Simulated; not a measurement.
# ZrB (Fm-3m) in the unnamed code: settings compared

Aim: see how the results for ZrB move with the level of theory and the settings. Levels: HSE06, HSE03, HSEsol. Tasks: band structure.

Everything below comes from runs of the unnamed code. Logs are shortened: lines on timing, memory, paths and dates and some standing lists are left out, and cuts for length are marked.

### Step 1. Starting point

Symmetry: Fm-3m, No. 225, cubic system. Conventional cell: a = 4.650 Å, b = 4.650 Å, c = 4.650 Å, α = 90.00°, β = 90.00°, γ = 90.00°. Zr (site symmetry m-3m) is surrounded by 6 B at 2.33 Å. B (site symmetry m-3m) is surrounded by 6 Zr at 2.33 Å.

### Step 2. Band structure, HSE06

Input file input:

```
crystal:
  lattice:
    - [0.0, 2.325, 2.325]
    - [2.325, 0.0, 2.325]
    - [2.325, 2.325, 0.0]
  atoms:
    - { symbol: Zr, position: [0.0, 0.0, 0.0] }
    - { symbol: B, position: [0.5, 0.5, 0.5] }
hamiltonian:
  xc: hse06
  pseudopotentials: { kind: paw }
kpoints:
  mp_grid: { grid: [5, 5, 5] }
  band_path:
    path:
      - [[0.0, 0.0, 0.0], [0.5, 0.0, 0.5], [0.5, 0.25, 0.75], [0.375, 0.375, 0.75], [0.0, 0.0, 0.0], [0.5, 0.5, 0.5], [0.625, 0.25, 0.625], [0.5, 0.25, 0.75], [0.5, 0.5, 0.5], [0.375, 0.375, 0.75]]
      - [[0.625, 0.25, 0.625], [0.5, 0.0, 0.5]]
    npoints: 4
scf:
  occupations: { method: fermi_dirac, width: 0.05 }
  n_extra_bands: 6
output:
  forces: true
  stress: true
  eigenvalues: true
  fatbands: false
```

Potentials or basis: unnamed-code PAW.

Log:

```text
Warning: output.stress: scf.convergence.dr2_threshold = 1e-7 eV (the SCF's general default) is looser than the 2e-10 eV advised for a printed stress (1e-10 eV for each atom of the cell: 2). What an SCF threshold leaves in a stress goes as its square root, and in the free energy as the threshold itself, and one threshold admits the most on a small cell: of the crystals measured, under no hybrid functional and no lock of the moments, on runs that ended without the residual-converged pass, on stresses that held no estimate of that error, the worst erred by over 100 MPa in a component at 1e-7 eV an atom and by under 5 at 1e-10. Set scf.convergence.dr2_threshold to 2e-10 eV or tighter. The threshold is an SCF's pass mark: one that does not reach it within its budget of iterations ends unconverged, or closes short of it on a stop that the run arms, and scf.convergence.dr2_threshold's page says what that costs each kind of run
Warning: output.stress: scf.exx.energy_threshold = 1e-6 eV is looser than the 2e-8 eV advised for a stress under a hybrid functional (1e-8 eV for each atom of the cell: 2). Every SCF of the exchange loop can meet its threshold on dr2 while the loop round them stops early: no threshold on dr2 bounds what that leaves in the stress. Set scf.exx.energy_threshold to 2e-8 eV or tighter. The threshold is the loop's pass mark: a loop that does not reach it within its budget of cycles ends unconverged, and scf.exx.energy_threshold's page has the law
scf.n_extra_bands = 6 over 8 filled bands (N_el = 15.0): the run solves 14 bands
GPUs: using 1 of 1 available (devices: 1).
Engine: dft, x86_64-unknown-linux-gnu
Pseudopotentials: kind: paw
Pseudopotential: Zr, paw, valence charge 12, recommended cutoff 420 eV (normal), Zr.paw
Pseudopotential: B, paw, valence charge 3, recommended cutoff 420 eV (normal), B.paw
Functional definition: HSE06
  parameter a = 0.25
  parameter omega = 0.11/bohr
  exchange = pbe_x - a*pbe_x_sr(omega) + a*exact_x_sr(omega)
  correlation = pbe_c
device memory: the entry about to start is reckoned to put 0.4 GiB on a device that reports 51.1 GiB free (of which the cap on the GPU budget leaves the run 18.0 GiB)
GPU FFT provider: cuFFT
GPU libraries: cuBLAS 13.8.2, cuFFT 12.4.0, cuSOLVER 12.3.4
Crystal: 2 atoms, lattice volume = 25.136 Å³
Basis set: ecut = 420 eV, 531 PW (Γ), exchange–correlation on 48×48×48 points (8 copies of the dense FFT grid, shifted against one another)
Bands: 14, of which v1, the nominal top of the filled ones, is band 8 counted from 1 (7 counted from 0)
Symmetry: 48 space group operations
Space group: Fm-3m (ITA 225), of the structure as read, at distance tolerance 2.9e-5 Å
k-points: 10 of 125
Non-local potential: Zr, projectors of the file, l = 0: 3, l = 1: 2, l = 2: 2, l = 3: 2
Non-local potential: B, projectors of the file, l = 0: 2, l = 1: 2, l = 2: 1
PAW form: soft (Blöchl's): semilocal exchange-correlation on the pseudo side does not see the compensation charge
PAW frozen core: Zr, regenerated for the run's functional, and the local potential with it (the file was generated under x = pbe(κ = 0.804, μ = 0.2195149727645171), c = pbe(β = 0.06672455060314922))
PAW frozen core: B, regenerated for the run's functional, and the local potential with it (the file was generated under x = pbe(κ = 0.804, μ = 0.2195149727645171), c = pbe(β = 0.06672455060314922))
PAW one-centre angular grid: Zr, 590 points (default); XC on 64 Gauss nodes
PAW one-centre angular grid: B, 110 points (default); XC on 64 Gauss nodes
Initial density: superposition of atomic densities (neutral atoms: chi_scale 0, normalization atom), corrected by the library's trained network
Initial wavefunctions: pseudopotential atomic-orbital guess
GPU buffer pool allocated for 13824 grid points (all kernels)
GPU transforms: local potential and band sums: pruned to the plane-wave sphere, on 24×24×24
Functional: x = pbe(κ = 0.804, μ = 0.2195149727645171), c = pbe(β = 0.06672455060314922), warm-up for x = pbe(κ = 0.804, μ = 0.2195149727645171) + 0.25 (exact − pbe) at short range (hse, ω = 0.20786987370883472 Å⁻¹), c = pbe(β = 0.06672455060314922); HSE06 as pw.x's `hse` composes it (authors' and Libxc's form: `xc: wpbeh`)
SCF iter   1: F=—  HF=-4340.117306 eV  |F-HF|=—  |Δ(HF+E_count)|=         —  Δρ=4.07e-3  dr2=4.39e-3  ethr=1.77e-3  ⟨swp⟩=6.0  Hψ=574  notcnv=0
preconditioner: auto → none  [insulator: Δε(μ)=0.398 eV  Ē_g=20.453 eV  σ=0.050 eV  W_gap=0.57  n_scr=8 (ndim 8)  ℏωp=26.7 eV  f_vac=0.000  D(μ)=1.94/eV (n_scr^D=14)]
SCF iter   2: F=—  HF=-4340.116536 eV  |F-HF|=—  |Δ(HF+E_count)|=   7.70e-4  Δρ=1.91e-3  dr2=8.22e-4  ethr=2.93e-5  ⟨swp⟩=3.4  Hψ=311  notcnv=0
iter 3 solved again at ethr=8.08e-8 eV; its pass at ethr=5.48e-6 eV (dr2=1.21e-5 eV) is discarded
SCF iter   3: F=—  HF=-4340.116400 eV  |F-HF|=—  |Δ(HF+E_count)|=   1.36e-4  Δρ=2.87e-4  dr2=1.17e-5  ethr=8.08e-8  ⟨swp⟩=3.2  Hψ=508  notcnv=0  defer=1
SCF iter   4: F=—  HF=-4340.116400 eV  |F-HF|=—  |Δ(HF+E_count)|=   4.14e-7  Δρ=2.93e-5  dr2=1.16e-7  ethr=7.83e-8  ⟨swp⟩=2.0  Hψ=214  notcnv=0
SCF iter   5: F=—  HF=-4340.116400 eV  |F-HF|=—  |Δ(HF+E_count)|=   1.70e-8  Δρ=7.35e-6  dr2=4.63e-9  ethr=7.72e-10  ⟨swp⟩=3.1  Hψ=254  notcnv=0
SCF iter   6: F=-4340.116400 eV  HF=-4340.116400 eV  |F-HF|=3.82e-11  |Δ(HF+E_count)|=  8.19e-10  Δρ=1.23e-6  dr2=1.82e-10  ethr=3.09e-11  ⟨swp⟩=3.0  Hψ=263  notcnv=0
SCF 1 converged in 6 iterations: F = -4340.116400 eV  dr2 = 1.82e-10
device memory: the entry about to start is reckoned to put 1.0 GiB on a device that reports 51.1 GiB free (of which the cap on the GPU budget leaves the run 18.0 GiB)
GPU FFT provider: cuFFT
GPU libraries: cuBLAS 13.8.2, cuFFT 12.4.0, cuSOLVER 12.3.4
Initial density: handed on by an earlier stage of this run
Initial wavefunctions: those handed on with the density
GPU buffer pool allocated for 13824 grid points (all kernels)
GPU transforms: local potential and band sums: pruned to the plane-wave sphere, on 24×24×24
Functional: x = pbe(κ = 0.804, μ = 0.2195149727645171) + 0.25 (exact − pbe) at short range (hse, ω = 0.20786987370883472 Å⁻¹), c = pbe(β = 0.06672455060314922); HSE06 as pw.x's `hse` composes it (authors' and Libxc's form: `xc: wpbeh`)
Exchange kernel: α = 0.2500, screened, ω = 0.2079 Å⁻¹, Wigner–Seitz truncation, v(0) = 1030.4627 eV·Å³, q-mesh 5×5×5, nearest image of the exchange supercell L = 16.44 Å, pair-density grid 12×12×12, without the augmentation charges, whose exchange is taken in its separable form by FFT convolution over the k-point mesh (sized by the pseudopotential files, 18×18×18 at the most), smooth part of the exact exchange by density-matrix convolution in up to 1021.4 MiB of GPU memory as planned if the GPU has room (build and FFT work areas not counted)
Frozen-core exchange: fock
iter 1 solved again at ethr=6.63e-5 eV; its pass at ethr=1.00e-1 eV (dr2=9.94e-3 eV) is discarded
SCF iter   1: F=—  HF=-4342.496149 eV  |F-HF|=—  |Δ(HF+E_count)|=         —  Δρ=5.91e-3  dr2=1.11e-2  ethr=6.63e-5  ⟨swp⟩=4.7  Hψ=684  notcnv=0
preconditioner: auto → none  [insulator: Δε(μ)=0.440 eV  Ē_g=11.464 eV  σ=0.050 eV  W_gap=0.56  n_scr=8 (ndim 8)  ℏωp=19.6 eV  f_vac=0.000  D(μ)=1.90/eV (n_scr^D=14)]
SCF iter   2: F=—  HF=-4342.494400 eV  |F-HF|=—  |Δ(HF+E_count)|=   1.75e-3  Δρ=2.54e-3  dr2=1.28e-3  ethr=6.63e-5  ⟨swp⟩=3.5  Hψ=343  notcnv=0  defer=1
SCF iter   3: F=—  HF=-4342.494021 eV  |F-HF|=—  |Δ(HF+E_count)|=   3.79e-4  Δρ=7.99e-4  dr2=6.22e-5  ethr=8.42e-6  ⟨swp⟩=3.2  Hψ=275  notcnv=0  defer=1
SCF iter   4: F=—  HF=-4342.494015 eV  |F-HF|=—  |Δ(HF+E_count)|=   6.76e-6  Δρ=2.34e-4  dr2=1.23e-5  ethr=3.99e-7  ⟨swp⟩=3.3  Hψ=244  notcnv=0  defer=1
SCF iter   5: F=-4342.494009 eV  HF=-4342.494012 eV  |F-HF|=2.87e-6  |Δ(HF+E_count)|=   2.96e-6  Δρ=9.64e-5  dr2=3.25e-6  ethr=8.08e-8  ⟨swp⟩=3.0  Hψ=312  notcnv=0
SCF 2 stopped early in 5 iterations: F = -4342.494009 eV  dr2 = 3.25e-6
hybrid outer 1: dexx = +3.436e-3 eV, tail = 9.89e-6 eV
GPU FFT provider: cuFFT
GPU libraries: cuBLAS 13.8.2, cuFFT 12.4.0, cuSOLVER 12.3.4
GPU buffer pool allocated for 13824 grid points (all kernels)
GPU transforms: local potential and band sums: pruned to the plane-wave sphere, on 24×24×24
Exchange kernel: α = 0.2500, screened, ω = 0.2079 Å⁻¹, Wigner–Seitz truncation, v(0) = 1030.4627 eV·Å³, q-mesh 5×5×5, nearest image of the exchange supercell L = 16.44 Å, pair-density grid 12×12×12, without the augmentation charges, whose exchange is taken in its separable form by FFT convolution over the k-point mesh (sized by the pseudopotential files, 18×18×18 at the most), smooth part of the exact exchange by density-matrix convolution in up to 1021.4 MiB of GPU memory as planned if the GPU has room (build and FFT work areas not counted)
Frozen-core exchange: fock
SCF iter   1: F=—  HF=-4342.494000 eV  |F-HF|=—  |Δ(HF+E_count)|=         —  Δρ=6.10e-5  dr2=1.05e-6  ethr=3.30e-7  ⟨swp⟩=4.5  Hψ=349  notcnv=0
preconditioner: auto → none  [insulator: Δε(μ)=0.429 eV  Ē_g=11.429 eV  σ=0.050 eV  W_gap=0.56  n_scr=8 (ndim 8)  ℏωp=19.6 eV  f_vac=0.000  D(μ)=1.90/eV (n_scr^D=14)]
SCF iter   2: F=—  HF=-4342.494000 eV  |F-HF|=—  |Δ(HF+E_count)|=   2.52e-7  Δρ=2.13e-5  dr2=9.82e-8  ethr=6.99e-9  ⟨swp⟩=3.2  Hψ=255  notcnv=0  defer=1
SCF iter   3: F=—  HF=-4342.494000 eV  |F-HF|=—  |Δ(HF+E_count)|=   3.24e-8  Δρ=1.19e-5  dr2=2.21e-8  ethr=5.50e-10  ⟨swp⟩=3.0  Hψ=233  notcnv=0  defer=2
SCF iter   4: F=-4342.494000 eV  HF=-4342.494000 eV  |F-HF|=1.93e-9  |Δ(HF+E_count)|=   5.84e-9  Δρ=3.12e-6  dr2=2.31e-9  ethr=1.42e-10  ⟨swp⟩=3.4  Hψ=324  notcnv=0  defer=1
SCF 3 converged in 4 iterations: F = -4342.494000 eV  dr2 = 2.31e-9
  Residual-converged pass: ⟨swp⟩=2.9  Hψ=229  notcnv=0  max |occ|·‖R‖ = 2.3e-6 eV (tolerance 2.4e-6 eV)  dr2=2.31e-9  dr2_onsite=7.30e-11  max |Δocc| = 1.2e-13
hybrid outer 2: dexx = +1.629e-7 eV, tail = 6.03e-9 eV, Δε = 2.45e-3 eV (about 7.28e-5 eV left of the loop's levels)
device memory: the entry about to start is reckoned to put 0.3 GiB on a device that reports 51.1 GiB free (of which the cap on the GPU budget leaves the run 18.0 GiB)
NSCF: frozen V_eff on 42 k-points, pencils in batches of 32, up to order 64
hybrid SCF converged: 2 outer / 9 inner (+6 warm-up), last move |dexx| = 1.63e-7 eV, tail = 6.03e-9 eV
Stability not checked: this state was not tested for a lower state beside it, because the functional holds exact exchange (a hybrid, or Hartree-Fock), whose exchange loop this test does not read (fock_operator; see scf.lower_state_search)
Free energy (F): -4342.494000 eV
Frozen-core exchange: fock
Harris-Foulkes:  -4342.494000 eV  (|F-HF|=1.93e-9)
Internal energy: -4342.480662 eV  (E = F + TS)
E sigma→0 (E₀):  -4342.487331 eV
Entropy (-TS):   -0.013337 eV (-6.669 meV/atom)
Fermi energy:    14.647519 eV
--- Per-component energies (eV) ---
  E_band       = -67.257168
  E_kinetic    = 387.974486
  E_local      = -557.419870  (includes V_loc(G=0)·N_el)
  E_nonlocal   = 91.247986
  E_hartree    = 175.372518
  E_xc         = -158.599690
  E_vxc        = -186.231666  (∫ρ·V_xc dr)
  E_exx        = -36.840654  (= α·E_x^exact, valence–valence)
  E_paw        = -3036.182277  (= ΣΔE_a)
  E_vpaw       = -79.891231  (= ΣTr[D̂ρ^β])
  E_aug_tail   = 0.000018  (compensation charges beyond the density's cutoff)
  E_ewald      = -1207.626524
  E_core_change = -0.406656  (= ΣΔE_core)
  E_smearing   = -0.013337  (= −TS)
  E_closure    = -0.000000  (closes the sum)
  Σ components = -4342.494000   (vs F -4342.494000, Δ=9.09e-13)
--- Forces (eV/Å), atoms counted from 1 ---
  atom   1  Zr     0.00000000    -0.00000000    -0.00000000
  atom   2  B      0.00000000    -0.00000000     0.00000000
  max |Σ_I F_I| component: 6.02e-30 eV/Å
--- Stress (GPa, compression-positive) ---
       34.773408      -0.000000      -0.000000
       -0.000000      34.773408      -0.000000
       -0.000000      -0.000000      34.773408
  P = ⅓ Tr σ = 34.7734 GPa (347.734 kbar)
--- Band table (eV; the first three rows and the last of 10) ---
  k-point 0: bands = ["-35.8235", "-12.1630", "-12.1630", "-12.1630", "4.6512", "16.9202", "16.9202", "16.9202", "18.7093", "18.7093", "18.7901", "18.7901", "18.7901", "26.2701"]
  k-point 1: bands = ["-35.7771", "-12.5564", "-12.1946", "-12.1946", "5.7996", "14.2316", "14.9632", "14.9632", "18.1949", "18.1949", "19.7574", "23.4088", "23.4088", "28.5775"]
  k-point 2: bands = ["-35.7007", "-13.1481", "-12.2455", "-12.2455", "8.3255", "11.0858", "13.0178", "13.0178", "20.5441", "20.5441", "21.3875", "25.2952", "28.0620", "28.0620"]
  k-point 9: bands = ["-35.6530", "-12.9529", "-12.6982", "-12.4512", "7.9818", "12.1304", "13.0593", "13.9582", "19.2662", "21.1854", "22.6452", "23.5977", "26.6214", "29.6991"]
```

Run time: 24 s. Hardware: 1 × NVIDIA H100 80GB HBM3 with 2 threads of AMD EPYC 7R13 (Zen 3), shared host; peak memory 1.5 GiB.

Results:

| Item | Value |
| --- | --- |
| Free energy | -4342.4940 eV |
| Pressure | 34.8 GPa |
| Band gap on the k mesh | none (metal or under the smearing width) |

Levels at the corners of the path, in eV from the Fermi level:
| point | band 6 | band 7 | band 8 | band 9 | band 10 | band 11 |
| --- | --- | --- | --- | --- | --- | --- |
| Γ | 2.27 | 2.27 | 2.27 | 4.06 | 4.06 | 4.14 |
| X | -1.46 | -1.02 | 2.62 | 2.62 | 5.98 | 7.76 |
| W | -1.59 | -1.59 | -1.35 | 5.75 | 5.75 | 7.77 |
| K | -2.36 | -1.39 | 0.06 | 3.52 | 6.78 | 8.11 |
| Γ | 2.27 | 2.27 | 2.27 | 4.06 | 4.06 | 4.14 |
| L | -4.74 | -1.89 | -1.89 | 6.51 | 6.51 | 8.21 |
| U | -2.36 | -1.39 | 0.06 | 3.52 | 6.78 | 8.11 |
| W | -1.59 | -1.59 | -1.35 | 5.75 | 5.75 | 7.77 |
| L | -4.74 | -1.89 | -1.89 | 6.51 | 6.51 | 8.21 |
| K | -2.36 | -1.39 | 0.06 | 3.52 | 6.78 | 8.11 |
| U | -2.36 | -1.39 | 0.06 | 3.52 | 6.78 | 8.11 |
| X | -1.46 | -1.02 | 2.62 | 2.62 | 5.98 | 7.76 |

Caveat: the k mesh is coarse (spacing up to 0.47 Å⁻¹), so the values aren't converged, least of all with exact exchange; the pressure on the cell as given is tens of GPa; the PAW data sets come from PBE, with cores solved anew for the run's functional, which leaves a small shift of forces and pressure; the thresholds are loose for stress.

### Step 3. Band structure, HSE03

input, as its differences from that of step 2:

```diff
@@ -9,3 +9,3 @@
 hamiltonian:
-  xc: hse06
+  xc: { exchange: pbe, correlation: pbe, exx: { coeff: 0.25, omega: 0.3 } }
   pseudopotentials: { kind: paw }
```

Potentials or basis: unnamed-code PAW.

It took 23 s on 1 × NVIDIA H100 80GB HBM3 with 2 threads of AMD EPYC 7R13 (Zen 3), shared host; peak memory 1.5 GiB.

The run converged. Its results:

- Free energy: -4342.5042 eV
- Pressure: 35.0 GPa
- Band gap on the k mesh: none (metal or under the smearing width)

Levels at the corners of the path, in eV from the Fermi level:
```tsv
point	band 6	band 7	band 8	band 9	band 10	band 11
Γ	2.15	2.15	2.15	3.93	3.93	4.02
X	-1.40	-0.89	2.54	2.54	5.84	7.59
W	-1.47	-1.47	-1.30	5.61	5.61	7.61
K	-2.25	-1.27	0.07	3.40	6.63	7.94
Γ	2.15	2.15	2.15	3.93	3.93	4.02
L	-4.61	-1.79	-1.79	6.35	6.35	8.05
U	-2.25	-1.27	0.07	3.40	6.63	7.94
W	-1.47	-1.47	-1.30	5.61	5.61	7.61
L	-4.61	-1.79	-1.79	6.35	6.35	8.05
K	-2.25	-1.27	0.07	3.40	6.63	7.94
U	-2.25	-1.27	0.07	3.40	6.63	7.94
X	-1.40	-0.89	2.54	2.54	5.84	7.59
```

Caveat: the k mesh is coarse (spacing up to 0.47 Å⁻¹), so the values aren't converged, least of all with exact exchange; the pressure on the cell as given is tens of GPa; the PAW data sets come from PBE, with cores solved anew for the run's functional, which leaves a small shift of forces and pressure; the thresholds are loose for stress.

### Step 4. Band structure, HSEsol

input, as its differences from that of step 3:

```diff
@@ -9,3 +9,6 @@
 hamiltonian:
-  xc: { exchange: pbe, correlation: pbe, exx: { coeff: 0.25, omega: 0.3 } }
+  xc:
+    exchange: hjs_pbesol
+    correlation: pbesol
+    exx: { coeff: 0.25, omega: 0.207 }
   pseudopotentials: { kind: paw }
```

Run time: 29 s. Hardware: 1 × NVIDIA H100 80GB HBM3 with 2 threads of AMD EPYC 7R13 (Zen 3), shared host; peak memory 1.6 GiB.

It converged, with:

```yaml
Free_energy: -4300.4048 eV
Pressure: 31.2 GPa
Band_gap_on_the_k_mesh: none (metal or under the smearing width)
```

Levels at the corners of the path, in eV from the Fermi level:
```
point  band 6  band 7  band 8  band 9  band 10  band 11
    Γ    2.24    2.24    2.24    4.05     4.05     4.16
    X   -1.50   -1.00    2.63    2.63     5.98     7.74
    W   -1.59   -1.59   -1.35    5.75     5.75     7.75
    K   -2.38   -1.39    0.06    3.50     6.76     8.10
    Γ    2.24    2.24    2.24    4.05     4.05     4.16
    L   -4.69   -1.89   -1.89    6.50     6.50     8.20
    U   -2.38   -1.39    0.06    3.50     6.76     8.10
    W   -1.59   -1.59   -1.35    5.75     5.75     7.75
    L   -4.69   -1.89   -1.89    6.50     6.50     8.20
    K   -2.38   -1.39    0.06    3.50     6.76     8.10
    U   -2.38   -1.39    0.06    3.50     6.76     8.10
    X   -1.50   -1.00    2.63    2.63     5.98     7.74
```

Caveat: the k mesh is coarse (spacing up to 0.47 Å⁻¹), so the values aren't converged, least of all with exact exchange; the pressure on the cell as given is tens of GPa; the PAW data sets come from PBE, with cores solved anew for the run's functional, which leaves a small shift of forces and pressure; the thresholds are loose for stress.

### Step 5. The runs side by side

```tsv
level	gap on the mesh (eV)	pressure (GPa)
HSE06	none	34.8
HSE03	none	35.0
HSEsol	none	31.2
```

Alike in all rows: task band structure; potentials or basis unnamed-code PAW; no spin polarisation; cell as given; k mesh 5 × 5 × 5; cutoff (eV) 420; smearing fermi-dirac 0.05 eV; the mesh is coarse, so values aren't converged.

Caveats: all runs use coarse meshes; the pressure on the cell as given is tens of GPa; the PAW data sets come from PBE, with cores solved anew for the run's functional, which leaves a small shift of forces and pressure; the thresholds are loose for stress.

Total energies depend on the potentials used, so only differences within one code and one set of settings carry meaning.
